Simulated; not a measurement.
# Ga2TeO3: one candidate of a structure search, part 3 of 4

Aim: relax a trial structure of Ga2TeO3 and see where it ends.

DFT PBE, scalar-relativistic, plane waves, PAW. Earlier steps stand in the parts before.

## (5) Relaxation on the finer mesh

The end of the coarse run is made exact in the group found at a tolerance of 0.06 Å and reduced to its primitive cell.

input.yaml

```yaml
crystal:
  lattice:
    - [1.5144607073, -8.5135066189, 0.0]
    - [1.5144607073, 8.5135066189, 0.0]
    - [0.0, 0.0, 6.652191577]
  atoms:
    - { symbol: Ga, position: [0.6045960595, 0.3954039405, 0.0] }
    - { symbol: Ga, position: [0.3954039405, 0.6045960595, 0.0] }
    - { symbol: Te, position: [0.0, 0.0, 0.5] }
    - { symbol: O, position: [0.1589523993, 0.8410476007, 0.0] }
    - { symbol: O, position: [0.8410476007, 0.1589523993, 0.0] }
    - { symbol: O, position: [0.5, 0.5, 0.0] }
basis:
  ecutwfc: 420
kpoints:
  mp_grid: { grid: [12, 12, 6] }
hamiltonian:
  xc: pbe
scf:
  occupations: { method: gaussian, width: 0.1 }
output:
  forces: true
  stress: true
  eigenvalues: true
  write_density: true
  write_potential: true
  elf: true
  volumetric_format: npy
relax:
  adjacent_minimum: "off"
  f_tol: 0.01
  max_steps: 80
  cell: { stress_tol: 0.05 }
```

Started as:

```bash
> dft run input.yaml --threads 1 --pin off --max-ram 2560MiB --backend cpu --events-out ev --progress --plain --runs-dir out
```

The log of the run:

```text
Warning: RAYON_NUM_THREADS=1 ignored (pool sized by the plan → 1); use --threads N
basis.fft_grid_basis auto: the FFT boxes are laid along the combinations [[1, 1, 0], [0, 1, 0], [0, 0, 1]] of the cell's own vectors, 3.029, 8.647 and 6.652 Å long. The dense box has 24×60×45 points. Along the cell's own vectors, as sized, it would have 60×60×45, 2.50 times as many. Of the 8 symmetry operations that the crystal satisfies within crystal.symmetry.tolerance (time reversal apart; of a slab, those that keep its plane) the dense box along the cell's own vectors carries 8, and the one as laid loses 4 of those. basis.fft_grid_basis: typed keeps the cell's own vectors: state it where this run's energies or levels are differenced outside the engine with another run's, or held beside a run that keeps those vectors. Those combinations have planes normal to reciprocal vector 3, as the cell's own vectors have. Each planar average written beside output.write_density, output.write_potential has a row for each plane of the box: 45. The volumetric files lie along those combinations, not along the cell's own vectors: a cube or XSF file states them, and fields.json those of NumPy files.
Engine: dft, x86_64-unknown-linux-gnu
Pseudopotentials: kind: paw
Pseudopotential: Ga, paw, valence charge 13, recommended cutoff 420 eV (normal), Ga.paw
Pseudopotential: Te, paw, valence charge 16, recommended cutoff 420 eV (normal), Te.paw
Pseudopotential: O, paw, valence charge 6, recommended cutoff 420 eV (normal), O.paw
Functional definition: PBE
  parameter kappa = 0.804
  parameter beta = 0.06672455060314922
  exchange = pbe_x(kappa = kappa, mu = beta*pi^2/3)
  correlation = pbe_c(beta = beta)
Crystal: 6 atoms, lattice volume = 171.538 Å³
Basis set: ecut = 420 eV, 3335 PW (Γ), FFT grids on a1+a2, a2, a3, exchange–correlation on 48×120×90 points (8 copies of the dense FFT grid, shifted against one another)
Bands: 36, of which v1, the nominal top of the filled ones, is band 30 counted from 1 (29 counted from 0)
Symmetry: 8 space group operations
Space group: Cmmm (ITA 65), of the structure as read, at distance tolerance 5.6e-5 Å
k-points: 172 of 864
Non-local potential: Ga, projectors of the file, l = 0: 2, l = 1: 2, l = 2: 3, l = 3: 1
Non-local potential: Te, projectors of the file, l = 0: 2, l = 1: 2, l = 2: 2, l = 3: 2
Non-local potential: O, projectors of the file, l = 0: 2, l = 1: 2, l = 2: 1
PAW form: soft (Blöchl's): semilocal exchange-correlation on the pseudo side does not see the compensation charge
PAW one-centre angular grid: Ga, 590 points (default); XC on 64 Gauss nodes
PAW one-centre angular grid: Te, 590 points (default); XC on 64 Gauss nodes
PAW one-centre angular grid: O, 110 points (default); XC on 64 Gauss nodes
Initial density: superposition of atomic densities (neutral atoms: chi_scale 0, normalization atom), corrected by the library's trained network
Initial wavefunctions: pseudopotential atomic-orbital guess
Functional: x = pbe(κ = 0.804, μ = 0.2195149727645171), c = pbe(β = 0.06672455060314922)
SCF iter   1: F=—  HF=-16246.710541 eV  |F-HF|=—  |Δ(HF+E_count)|=         —  Δρ=6.22e-3  dr2=2.34e-1  ethr=1.77e-3  ⟨swp⟩=7.1  Hψ=28962  notcnv=0  defer=45
preconditioner: auto → LDOS  [insulator: Δε(μ)=0.108 eV  Ē_g=13.870 eV  σ=0.100 eV  W_gap=0.55  n_scr=26 (ndim 8)  ℏωp=20.0 eV  f_vac=0.344  D(μ)=1.60/eV (n_scr^D=8)  ε∞_Penn≈3.1  β→1.0]
SCF iter   2: F=—  HF=-16246.785249 eV  |F-HF|=—  |Δ(HF+E_count)|=   7.47e-2  Δρ=1.87e-2  dr2=8.50e-1  ethr=3.90e-4  ⟨swp⟩=3.1  Hψ=13256  notcnv=0  defer=209  recentre
SCF iter   3: F=—  HF=-16246.655750 eV  |F-HF|=—  |Δ(HF+E_count)|=   1.29e-1  Δρ=5.19e-3  dr2=8.86e-2  ethr=3.90e-4  ⟨swp⟩=3.0  Hψ=13340  notcnv=0  defer=209
SCF iter   4: F=—  HF=-16246.632559 eV  |F-HF|=—  |Δ(HF+E_count)|=   2.32e-2  Δρ=1.59e-3  dr2=8.17e-3  ethr=1.48e-4  ⟨swp⟩=2.1  Hψ=9294  notcnv=0  defer=208
SCF iter   5: F=—  HF=-16246.630771 eV  |F-HF|=—  |Δ(HF+E_count)|=   1.79e-3  Δρ=6.10e-4  dr2=8.10e-4  ethr=1.36e-5  ⟨swp⟩=2.6  Hψ=9761  notcnv=0  defer=208
SCF iter   6: F=—  HF=-16246.630775 eV  |F-HF|=—  |Δ(HF+E_count)|=   4.15e-6  Δρ=2.03e-4  dr2=6.44e-5  ethr=1.35e-6  ⟨swp⟩=2.0  Hψ=9723  notcnv=0  defer=208
SCF iter   7: F=—  HF=-16246.630660 eV  |F-HF|=—  |Δ(HF+E_count)|=   1.16e-4  Δρ=7.10e-5  dr2=9.64e-6  ethr=1.07e-7  ⟨swp⟩=2.0  Hψ=9908  notcnv=0  defer=208
SCF iter   8: F=—  HF=-16246.630667 eV  |F-HF|=—  |Δ(HF+E_count)|=   6.91e-6  Δρ=1.97e-5  dr2=6.39e-7  ethr=1.61e-8  ⟨swp⟩=2.0  Hψ=11135  notcnv=0  defer=208
SCF iter   9: F=-16246.630667 eV  HF=-16246.630667 eV  |F-HF|=3.77e-8  |Δ(HF+E_count)|=   1.53e-7  Δρ=6.13e-6  dr2=5.78e-8  ethr=1.67e-10  ⟨swp⟩=14.5  Hψ=50724  notcnv=0
SCF 1 converged in 9 iterations: F = -16246.630667 eV  dr2 = 5.78e-8
relax step   1: F+E_penalty+E_count = -16246.63066687 eV  Δ(F+E_penalty+E_count) = +0.000e0 eV  max|allowed force component| = 1.220e-1 eV/Å  Δτ_max = 0.0000 Å  P = +0.464 GPa  Ω = 171.538 Å³  (9 SCF iters, dr2 threshold 1.00e-7 eV, accepted)
[... from here on, the SCF cycles and remarks between the steps are left out ...]
relax step   2: F+E_penalty+E_count = -16246.63505015 eV  Δ(F+E_penalty+E_count) = -4.383e-3 eV  max|allowed force component| = 6.576e-2 eV/Å  Δτ_max = 0.0169 Å  P = +0.123 GPa  Ω = 175.347 Å³  energy of the carried Pulay correction = -5.630e-3 eV  (7 SCF iters, dr2 threshold 6.00e-7 eV, accepted)
relax step   3: F+E_penalty+E_count = -16246.63324810 eV  Δ(F+E_penalty+E_count) = +1.802e-3 eV  max|allowed force component| = 1.569e-2 eV/Å  Δτ_max = 0.0131 Å  P = -0.063 GPa  Ω = 179.431 Å³  energy of the carried Pulay correction = -1.153e-2 eV  (7 SCF iters, dr2 threshold 2.70e-7 eV, accepted)
relax step   4: F+E_penalty+E_count = -16246.63304930 eV  Δ(F+E_penalty+E_count) = +1.988e-4 eV  max|allowed force component| = 1.078e-2 eV/Å  Δτ_max = 0.0026 Å  P = -0.027 GPa  Ω = 179.789 Å³  energy of the carried Pulay correction = -1.204e-2 eV  (6 SCF iters, dr2 threshold 9.16e-8 eV, accepted)
relax step   5: F+E_penalty+E_count = -16246.63324344 eV  Δ(F+E_penalty+E_count) = -1.941e-4 eV  max|allowed force component| = 6.128e-2 eV/Å  Δτ_max = 0.0093 Å  P = -0.066 GPa  Ω = 179.591 Å³  energy of the carried Pulay correction = -1.176e-2 eV  (7 SCF iters, dr2 threshold 1.55e-8 eV, rejected (line search))
relax step   6: F+E_penalty+E_count = -16246.63337511 eV  Δ(F+E_penalty+E_count) = -3.258e-4 eV  max|allowed force component| = 2.159e-3 eV/Å  Δτ_max = 0.0045 Å  P = +0.004 GPa  Ω = 179.621 Å³  energy of the carried Pulay correction = -1.180e-2 eV  (8 SCF iters, accepted)
relax step   7: F+E_penalty+E_count = -16246.65122963 eV  Δ(F+E_penalty+E_count) = -1.785e-2 eV  max|allowed force component| = 2.024e-3 eV/Å  Δτ_max = 0.0000 Å  P = +0.149 GPa  Ω = 179.621 Å³  stress off target by 2.88e-1 GPa  SCF on the basis re-selected at this cell (its energy is not comparable with the rows above)  (9 SCF iters)
relax step   8: F+E_penalty+E_count = -16246.64953881 eV  Δ(F+E_penalty+E_count) = +1.691e-3 eV  max|allowed force component| = 3.865e-2 eV/Å  Δτ_max = 0.0009 Å  P = +0.008 GPa  Ω = 183.404 Å³  energy of the carried Pulay correction = -6.239e-3 eV  (7 SCF iters, dr2 threshold 2.07e-7 eV, accepted)
relax step   9: F+E_penalty+E_count = -16246.64502723 eV  Δ(F+E_penalty+E_count) = +4.512e-3 eV  max|allowed force component| = 2.603e-2 eV/Å  Δτ_max = 0.0147 Å  P = +0.054 GPa  Ω = 186.508 Å³  energy of the carried Pulay correction = -1.173e-2 eV  (7 SCF iters, dr2 threshold 9.34e-8 eV, accepted)
relax step  10: F+E_penalty+E_count = -16246.64393553 eV  Δ(F+E_penalty+E_count) = +1.092e-3 eV  max|allowed force component| = 1.619e-3 eV/Å  Δτ_max = 0.0095 Å  P = +0.007 GPa  Ω = 187.302 Å³  energy of the carried Pulay correction = -1.309e-2 eV  (6 SCF iters, dr2 threshold 8.06e-8 eV, accepted)
relax step  11: F+E_penalty+E_count = -16246.64319100 eV  Δ(F+E_penalty+E_count) = +7.445e-4 eV  max|allowed force component| = 2.129e-3 eV/Å  Δτ_max = 0.0096 Å  P = +0.002 GPa  Ω = 187.790 Å³  energy of the carried Pulay correction = -1.389e-2 eV  (10 SCF iters, accepted)
relax step  12: F+E_penalty+E_count = -16246.65963728 eV  Δ(F+E_penalty+E_count) = -1.645e-2 eV  max|allowed force component| = 1.668e-3 eV/Å  Δτ_max = 0.0000 Å  P = +0.058 GPa  Ω = 187.790 Å³  stress off target by 1.42e-1 GPa  SCF on the basis re-selected at this cell (its energy is not comparable with the rows above)  (9 SCF iters)
relax step  13: F+E_penalty+E_count = -16246.65468915 eV  Δ(F+E_penalty+E_count) = +4.948e-3 eV  max|allowed force component| = 4.279e-3 eV/Å  Δτ_max = 0.0220 Å  P = +0.035 GPa  Ω = 192.322 Å³  energy of the carried Pulay correction = -7.082e-3 eV  (7 SCF iters, dr2 threshold 5.04e-8 eV, accepted)
relax step  14: F+E_penalty+E_count = -16246.65092553 eV  Δ(F+E_penalty+E_count) = +3.764e-3 eV  max|allowed force component| = 3.136e-2 eV/Å  Δτ_max = 0.0084 Å  P = -0.064 GPa  Ω = 194.615 Å³  energy of the carried Pulay correction = -1.113e-2 eV  (8 SCF iters, dr2 threshold 6.90e-9 eV, accepted)
relax step  15: F+E_penalty+E_count = -16246.64913702 eV  Δ(F+E_penalty+E_count) = +1.789e-3 eV  max|allowed force component| = 6.847e-3 eV/Å  Δτ_max = 0.0122 Å  P = +0.008 GPa  Ω = 195.663 Å³  energy of the carried Pulay correction = -1.303e-2 eV  (6 SCF iters, dr2 threshold 6.15e-8 eV, accepted)
relax step  16: F+E_penalty+E_count = -16246.66348308 eV  Δ(F+E_penalty+E_count) = -1.435e-2 eV  max|allowed force component| = 7.546e-3 eV/Å  Δτ_max = 0.0000 Å  P = +0.029 GPa  Ω = 195.663 Å³  stress off target by 7.71e-2 GPa  SCF on the basis re-selected at this cell (its energy is not comparable with the rows above)  (9 SCF iters)
relax step  17: F+E_penalty+E_count = -16246.65822402 eV  Δ(F+E_penalty+E_count) = +5.259e-3 eV  max|allowed force component| = 1.248e-2 eV/Å  Δτ_max = 0.0226 Å  P = +0.017 GPa  Ω = 199.862 Å³  energy of the carried Pulay correction = -6.183e-3 eV  (8 SCF iters, dr2 threshold 1.49e-8 eV, accepted)
relax step  18: F+E_penalty+E_count = -16246.65567173 eV  Δ(F+E_penalty+E_count) = +2.552e-3 eV  max|allowed force component| = 2.431e-3 eV/Å  Δτ_max = 0.0079 Å  P = +0.005 GPa  Ω = 201.470 Å³  energy of the carried Pulay correction = -8.813e-3 eV  (7 SCF iters, dr2 threshold 9.74e-9 eV, accepted)
relax step  19: F+E_penalty+E_count = -16246.66504377 eV  Δ(F+E_penalty+E_count) = -9.372e-3 eV  max|allowed force component| = 2.962e-3 eV/Å  Δτ_max = 0.0000 Å  P = +0.018 GPa  Ω = 201.470 Å³  stress off target by 4.66e-2 GPa  SCF on the basis re-selected at this cell (its energy is not comparable with the rows above)  (9 SCF iters)
basis re-selected at this cell: Δ(F+E_penalty+E_count) = -9.372e-3 eV, ΔP = +0.013 GPa vs the last step (what re-selecting the basis moved, of the pressure what is left beyond the Pulay correction that the steps carried, after the strain that the cell walked since its last selection, with what the two solves' SCF thresholds leave and, on support functions, any second-order correction that the steps lacked; it is no measure of the basis error at this ecutwfc). The dense FFT grid was sized anew with the basis: this SCF ran on 24×64×50 points, the steps before it on 24×60×50, so part of this shift can come from that change (see relax.cell in the input reference). This SCF's stress stands 4.66e-2 GPa from its target on what of the cell is left free (relax.cell.stress_tol is 5.00e-2 GPa) and its largest allowed force component is 2.96e-3 eV/Å (relax.f_tol is 1.00e-2 eV/Å): within both
WARN: The output density's exchange-correlation potential varies sharply where the density is thin. Do not read a vacuum level from v_tot or v_xc, or from such a field of the output density. On a cell that repeats whose density bears no net charge and no dipole along the vacuum's axis use v_es (v_loc + v_h of the components); under efield.dipole_correction with no amplitude use v_es + v_field, which holds any external_charges[].barrier, or the levels of the report's work_function block, which leave it out; under a non-zero efield.amplitude the vacuum is tilted and has no level; on a cell that repeats and bears such a dipole with no correction it is tilted too, and efield.dipole_correction with no amplitude gives each side of its ramp a level where efield: is served; in a cell that repeats whose density bears a net charge (total_charge, or a fill off its count) it is curved and has none; of a slab under crystal.periodic whose density bears no net charge use v_es, which has a level on each side, short of where the two are joined; of another it falls or rises all the way out and has none; of a slab beside external_charges read slab_vacuum_level instead, which it has where they leave it neutral. The grid or the basis barely resolves most such structure, and the values can differ between equally converged runs; as a rule a tighter scf.convergence.dr2_threshold does not remove it. Where the density itself ripples (under the LDA too) a higher basis.ecutwfc lessens it. The files hold the spikes' plane waves up to the density's cutoff. Files: v_tot_of_output_density and the like, and their columns of v_z.tsv (output.write_potential); v_xc_of_output_density and the like, and their columns of v_comp_z.tsv (output.write_potential_components). Measured: with its Gaussian average of σ = 0.25 Å subtracted twice, the exchange-correlation potential is over 0.1 eV at 1168 of the grid points where the equally averaged density (valence and model cores) is under 1e-3 e/Å³, and 1.35 eV at the most among them, at an averaged density of 5.1e-5 e/Å³. The input density's (outcome.potential() and, of a run that writes arrays, v_tot and v_xc) is over 0.1 eV, so measured, at 1168 points of its own thin density, 1.35 eV at the most. See output.write_potential in the manual, Limitations
SCF converged after 9 iterations
Free energy (F): -16246.665044 eV
Harris-Foulkes:  -16246.665044 eV  (|F-HF|=1.46e-11)
Internal energy: -16246.650933 eV  (E = F + TS)
E sigma→0 (E₀):  -16246.657988 eV
Entropy (-TS):   -0.014111 eV (-2.352 meV/atom)
Fermi energy:    -0.002871 eV
--- Per-component energies (eV) ---
  E_band       = -805.072910
  E_kinetic    = 929.280953
  E_local      = -11773.739227  (includes V_loc(G=0)·N_el)
  E_nonlocal   = 694.672064
  E_hartree    = 5582.408009
  E_xc         = -476.533320
  E_vxc        = -492.944292  (∫ρ·V_xc dr)
  E_paw        = -9124.823957  (= ΣΔE_a)
  E_vpaw       = -1327.165187  (= ΣTr[D̂ρ^β])
  E_aug_tail   = 0.006749  (compensation charges beyond the density's cutoff)
  E_ewald      = -2077.922204
  E_smearing   = -0.014111  (= −TS)
  E_closure    = -0.000000  (closes the sum)
  Σ components = -16246.665044   (vs F -16246.665044, Δ=0.00e0)
--- Forces (eV/Å), atoms counted from 1 ---
  atom   1  Ga    -0.00000000    -0.00296224     0.00000000
  atom   2  Ga     0.00000000     0.00296224    -0.00000000
  atom   3  Te     0.00000000     0.00000000     0.00000000
  atom   4  O      0.00000000     0.00098684    -0.00000000
  atom   5  O     -0.00000000    -0.00098684     0.00000000
  atom   6  O      0.00000000     0.00000000     0.00000000
  max |Σ_I F_I| component: 2.17e-19 eV/Å
--- Stress (GPa, compression-positive) ---
       -0.009635       0.000000      -0.000000
        0.000000       0.016963      -0.000000
       -0.000000      -0.000000       0.046554
  P = ⅓ Tr σ = 0.0180 GPa (0.180 kbar)
--- Band table (eV; the first three rows and the last of 172) ---
  k-point 0: bands = ["-36.3778", "-36.2983", "-36.2697", "-36.2461", "-36.2432", "-18.1477", "-17.9951", "-17.4604", "-13.5939", "-13.4693", "-13.4368", "-13.3967", "-13.3508", "-13.2886", "-13.2879", "-13.0707", "-12.9484", "-12.6079", "-10.9488", "-5.9009", "-3.1066", "-2.5511", "-2.4059", "-2.2391", "-2.2282", "-1.5808", "-1.5098", "-0.9761", "-0.7160", "-0.1293", "2.2893", "4.1623", "4.6423", "4.8474", "5.4540", "6.2312"]
[... 3 lines left out ...]
--- Relaxed structure (15 steps of the walk, 14 accepted, 4 SCFs on fresh bases) ---
  F+E_penalty+E_count = -16246.66504377 eV   max|allowed force component| = 2.962e-3 eV/Å   (the final SCF, on the basis selected at the relaxed cell)
  cell:  # Å, volume = 201.4698 Å³
    - [1.518629419537343, -8.905707490955148, -1.6574378505842132e-33]
    - [1.518629419537343, 8.905707490955148, 4.872692271476488e-33]
    - [7.349628963309289e-33, 2.5512211676825402e-33, 7.448343489233759]
  atoms:
    - { symbol: Ga, position: [0.5994457305594892, 0.40055426944051065, -6.116714713615304e-34] }
    - { symbol: Ga, position: [0.40055426944051065, 0.5994457305594892, 6.983979843173831e-34] }
    - { symbol: Te, position: [-2.971519471796375e-20, 2.9715194717963195e-20, 0.5] }
    - { symbol: O, position: [0.15138438160745854, 0.8486156183925413, -5.628152900033386e-34] }
    - { symbol: O, position: [0.8486156183925413, 0.15138438160745854, 4.8306888870165e-34] }
    - { symbol: O, position: [0.49999999999999994, 0.49999999999999994, 1.029224216794581e-34] }
```

Wall time 16 min (1 thread of AMD EPYC 7R43 (Zen 3), shared host); peak memory 1.1 GiB.

Step by step:

```
step  E - E(step 1) (eV/cell)  largest force component (eV/Å)  pressure (GPa)  volume (Å³)
   1                   0.0000                          0.1220            0.46       171.54
   2                  -0.0044                          0.0658            0.12       175.35
   3                  -0.0026                          0.0157           -0.06       179.43
   4                  -0.0024                          0.0108           -0.03       179.79
   5                  -0.0026                          0.0613           -0.07       179.59
   6                  -0.0027                          0.0022            0.00       179.62
   7                  -0.0206                          0.0020            0.15       179.62
   8                  -0.0189                          0.0387            0.01       183.40
   9                  -0.0144                          0.0260            0.05       186.51
  10                  -0.0133                          0.0016            0.01       187.30
  11                  -0.0125                          0.0021            0.00       187.79
  12                  -0.0290                          0.0017            0.06       187.79
  13                  -0.0240                          0.0043            0.04       192.32
  14                  -0.0203                          0.0314           -0.06       194.62
  15                  -0.0185                          0.0068            0.01       195.66
  16                  -0.0328                          0.0075            0.03       195.66
  17                  -0.0276                          0.0125            0.02       199.86
  18                  -0.0250                          0.0024            0.00       201.47
  19                  -0.0344                          0.0030            0.02       201.47
```

Step 1 is the start. Steps 7, 12, 16, 19 each repeat the geometry before them on a plane-wave basis chosen anew, so the energy can jump there without any move. Step 5 was tried and not accepted. The walk judges its steps with a correction for the finite basis (Pulay term) that this column leaves out, so accepted steps can climb here and lower ones be refused.

Lengths and angles in the start's conventional setting:

|  | before | after | change |
| --- | --- | --- | --- |
| a (Å) | 3.029 | 3.037 | +0.3 % |
| b (Å) | 17.027 | 17.811 | +4.6 % |
| c (Å) | 6.652 | 7.448 | +12.0 % |
| volume (Å³/atom) | 28.59 | 33.58 | +17.4 % |
| shortest distance (Å) | 1.775 | 1.771 | -0.2 % |
| space group (0.01 Å) | Cmmm | Cmmm | same |

The end holds layers, chains or molecules that no bond joins, and this functional has no dispersion term, so the space between them comes out too large.

The run keeps the 8 symmetry operations of the start, so it could not have lowered the symmetry.

Axes a, b and c in the maps are those of this run's conventional cell (a, b, c = 3.037, 17.811, 7.448 Å).

Density in a lattice plane of the grid's cell (edges 17.81 and 7.45 Å, at 0.000 of the third edge), which holds Ga and Te and O.

Ten even steps from ' ' (0.00 e/Å³) to '@' (22.85 e/Å³):
```
                                                
                                                
                                                
##                                              
                                                
                                                
                                                
      ..::        --@@  --  @@--        ::..    
```
Columns run along the first of these edges and rows up along the second, over one cell in 24 and 8 even steps from the bottom left corner. Atoms in the plane (fractional): Ga at (0.40, 0.00), Ga at (0.60, 1.00), Te at (1.00, 0.50), O at (0.85, 0.00), O at (0.15, 0.00), O at (0.50, 0.00).

ELF in the same plane.

Ten even steps from '0' (0.00) to '9' (0.76):
```
001795000224942200059710
310010000000000000001001
688100000013431000000188
459400000024542000000495
688100000013431000000188
310010000000000000001001
001795000224942200059710
003889001008280010098830
```
Columns run along the first of these edges and rows up along the second, over one cell in 24 and 8 even steps from the bottom left corner. Atoms in the plane (fractional): Ga at (0.40, 0.00), Ga at (0.60, 1.00), Te at (1.00, 0.50), O at (0.85, 0.00), O at (0.15, 0.00), O at (0.50, 0.00).

Both are smooth fields of the valence electrons: close to the nuclei they are not physical.

Outside the cores ELF peaks at 0.88 beside O, off the lines to its neighbours, 0.6 Å from O; 0.77 beside Te, off the lines to its neighbours, 1.4 Å from Te.

(Part 3 of 4 ends here.)
